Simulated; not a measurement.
Program: an electronic-structure code.

Input file:

```yaml
accuracy: low
crystal:
  lattice:
    - [6.034245, 0.0, 0.0]
    - [0.0, 6.034245, 0.0]
    - [0.0, 0.0, 16.525684]
  atoms:
    - { symbol: Ga, position: [0.28621311, 0.7503078, 0.15534401] }
    - { symbol: Ga, position: [0.77886651, 0.72572736, 0.13424845] }
    - { symbol: Ir, position: [0.0, 0.0, 0.0605119] }
    - { symbol: Rh, position: [0.08444404, -0.01835587, 0.27906552] }
    - { symbol: Ga, position: [0.77520912, 0.22955088, 0.13454331] }
    - { symbol: Ga, position: [0.23326984, 0.24904158, 0.13663947] }
    - { symbol: Ir, position: [0.5, 0.5, 0.0605119] }
    - { symbol: Rh, position: [0.57692759, 0.51373732, 0.23129403] }
    - { symbol: Ga, position: [0.36086646, 0.24772577, 0.34352881] }
    - { symbol: Ga, position: [0.82873174, 0.24789287, 0.33651756] }
    - { symbol: Ir, position: [0.11052746, 0.47024225, 0.2530355] }
    - { symbol: Rh, position: [0.0, 0.5, 0.0605119] }
    - { symbol: Ga, position: [0.81750309, 0.70146326, 0.34262922] }
    - { symbol: Ga, position: [0.34576319, 0.67813112, 0.3542367] }
    - { symbol: Ir, position: [0.56044189, -0.03150771, 0.2561467] }
    - { symbol: Rh, position: [0.5, 0.0, 0.0605119] }
    - { symbol: C, position: [0.60124021, 0.47270618, 0.37499295] }
basis:
  ecutwfc: 420.0
kpoints:
  mp_grid: { grid: [3, 3, 1] }
hamiltonian:
  xc: pbe
scf:
  occupations: { method: fermi_dirac, width: 0.1 }
  lower_state_search: "off"
  max_iter: 52
md:
  timestep: 1
  n_steps: 25
  ensemble: NVE
  temperature: 1800.0
  initial_velocities: maxwell_boltzmann
  seed: 149712
  friction: 0.02
  constraints: [{ sites: [2, 6, 11, 15] }]
```

Command:

```bash
$ dft run input.yaml --threads 4 --pin off --max-ram 10240MiB --backend cpu --events-out ev --progress --plain --runs-dir out
```

Q: Does this input run?

A: The program refused the input.

```
Error: YAML parse error: error: line 38 column 13: unknown variant `NVE`, expected one of nve, nve_milne, nvt_langevin, nvt_nose_hoover, npt_langevin
  --> <input>:38:13
   |
36 |   timestep: 1
37 |   n_steps: 25
38 |   ensemble: NVE
   |             ^ unknown variant `NVE`, expected one of nve, nve_milne, nvt_langevin, nvt_nose_hoover, npt_langevin
39 |   temperature: 1800.0
40 |   initial_velocities: maxwell_boltzmann
```

Time and hardware: the PBE dynamics run behind this (17 atoms in its input) lasted 0.03 s of wall time on 4 threads of AMD EPYC 9R14 (Zen 4). The host was shared, and the program was a development build.
